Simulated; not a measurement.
# YSeF: a trial structure relaxed

Where does YSeF go from the start given, structure reported for this formula (Pnma, No. 62)?

Program: an electronic-structure code. Level of theory: DFT PBE, scalar-relativistic, plane waves, PAW. These are calculated values, not measurements.

1 further run of the same task is left out (set aside as unsound or not needed). Runs told in other sessions of the task aren't counted.

## (1) The structure to begin with

It takes space group Pnma (No. 62, orthorhombic). Conventional cell: a = 9.912 Å, b = 4.080 Å, c = 6.314 Å, α = 90.00°, β = 90.00°, γ = 90.00°. Around Y (site symmetry m) lie 4 Se at 2.83 to 2.91 Å and 1 F at 3.06 Å. Se (site symmetry m) has 3 F at 2.27 to 2.34 Å and 4 Y at 2.83 to 2.91 Å in its first shell of neighbours. Around F (site symmetry m) lie 3 Se at 2.27 to 2.34 Å and 2 F at 2.45 Å and 1 Y at 3.06 Å.

Structure file:

```
CELL_PARAMETERS angstrom
9.91200 0.00000 0.00000
0.00000 4.08000 0.00000
0.00000 0.00000 6.31400
ATOMIC_POSITIONS crystal
Y 0.66470 0.25000 0.46720
Y 0.33530 0.75000 0.53280
Y 0.16470 0.25000 0.03280
Y 0.83530 0.75000 0.96720
Se 0.92160 0.25000 0.26680
Se 0.07840 0.75000 0.73320
Se 0.42160 0.25000 0.23320
Se 0.57840 0.75000 0.76680
F 0.96900 0.75000 0.40400
F 0.03100 0.25000 0.59600
F 0.46900 0.75000 0.09600
F 0.53100 0.25000 0.90400
```

## (2) A first look at the start

The input, input.yaml:

```yaml
crystal:
  lattice:
    - [9.912, 0.0, 0.0]
    - [0.0, 4.08, 0.0]
    - [0.0, 0.0, 6.314]
  atoms:
    - { symbol: "Y", position: [0.6647, 0.25, 0.4672] }
    - { symbol: "Y", position: [0.3353, 0.75, 0.5328] }
    - { symbol: "Y", position: [0.1647, 0.25, 0.0328] }
    - { symbol: "Y", position: [0.8353, 0.75, 0.9672] }
    - { symbol: Se, position: [0.9216, 0.25, 0.2668] }
    - { symbol: Se, position: [0.0784, 0.75, 0.7332] }
    - { symbol: Se, position: [0.4216, 0.25, 0.2332] }
    - { symbol: Se, position: [0.5784, 0.75, 0.7668] }
    - { symbol: F, position: [0.969, 0.75, 0.404] }
    - { symbol: F, position: [0.031, 0.25, 0.596] }
    - { symbol: F, position: [0.469, 0.75, 0.096] }
    - { symbol: F, position: [0.531, 0.25, 0.904] }
basis:
  ecutwfc: 420
kpoints:
  mp_grid: { grid: [2, 4, 4] }
hamiltonian:
  xc: pbe
scf:
  occupations: { method: gaussian, width: 0.1 }
  lower_state_search: "off"
output:
  forces: true
  stress: true
  eigenvalues: true
```

Started as:

```sh
$ dft run input.yaml --threads 1 --pin off --max-ram 2560MiB --backend cpu --events-out ev --progress --plain --runs-dir out
```

The program printed, shortened:

```text
Warning: RAYON_NUM_THREADS=1 ignored (pool sized by the plan → 1); use --threads N
[...]
Pseudopotentials: kind: paw
Pseudopotential: Y, paw, valence charge 11, recommended cutoff 420 eV (normal), Y.paw
Pseudopotential: Se, paw, valence charge 16, recommended cutoff 420 eV (normal), Se.paw
Pseudopotential: F, paw, valence charge 7, recommended cutoff 420 eV (normal), F.paw
Functional definition: PBE
[...]
Crystal: 12 atoms, lattice volume = 255.344 Å³
Basis set: ecut = 420 eV, 5013 PW (Γ), exchange–correlation on 144×60×90 points (8 copies of the dense FFT grid, shifted against one another)
Bands: 82, of which v1, the nominal top of the filled ones, is band 68 counted from 1 (67 counted from 0)
Symmetry: 8 space group operations
[...]
Entropy (-TS):   -0.004589 eV (-0.382 meV/atom)
Fermi energy:    9.231133 eV
[...]
--- Forces (eV/Å), atoms counted from 1 ---
  atom   1  Y     -0.30603248    -0.00000000     0.15891949
  atom   2  Y      0.30603248     0.00000000    -0.15891949
  atom   3  Y     -0.30603248     0.00000000    -0.15891949
  atom   4  Y      0.30603248    -0.00000000     0.15891949
  atom   5  Se    -1.85418145     0.00000000    -3.18987772
  atom   6  Se     1.85418145    -0.00000000     3.18987772
  atom   7  Se    -1.85418145    -0.00000000     3.18987772
  atom   8  Se     1.85418145     0.00000000    -3.18987772
[...]
--- Stress (GPa, compression-positive) ---
       -5.140895      -0.000000       0.000000
       -0.000000      21.766994       0.000000
        0.000000       0.000000       4.419771
  P = ⅓ Tr σ = 7.0153 GPa (70.153 kbar)
--- Band table (eV; the first three rows and the last of 18) ---
[...]
```

Run time: 10 s. Hardware: 1 thread of Intel Xeon 6975P-C (Granite Rapids), shared host; peak memory 0.71 GiB.

Read-out: pressure 7.0 GPa, largest force 3.69 eV/Å, gap on this mesh 0.14 eV. With stress or forces this large, a rough relaxation on a coarse mesh goes ahead of the careful one.

[end of part 1 of 3]
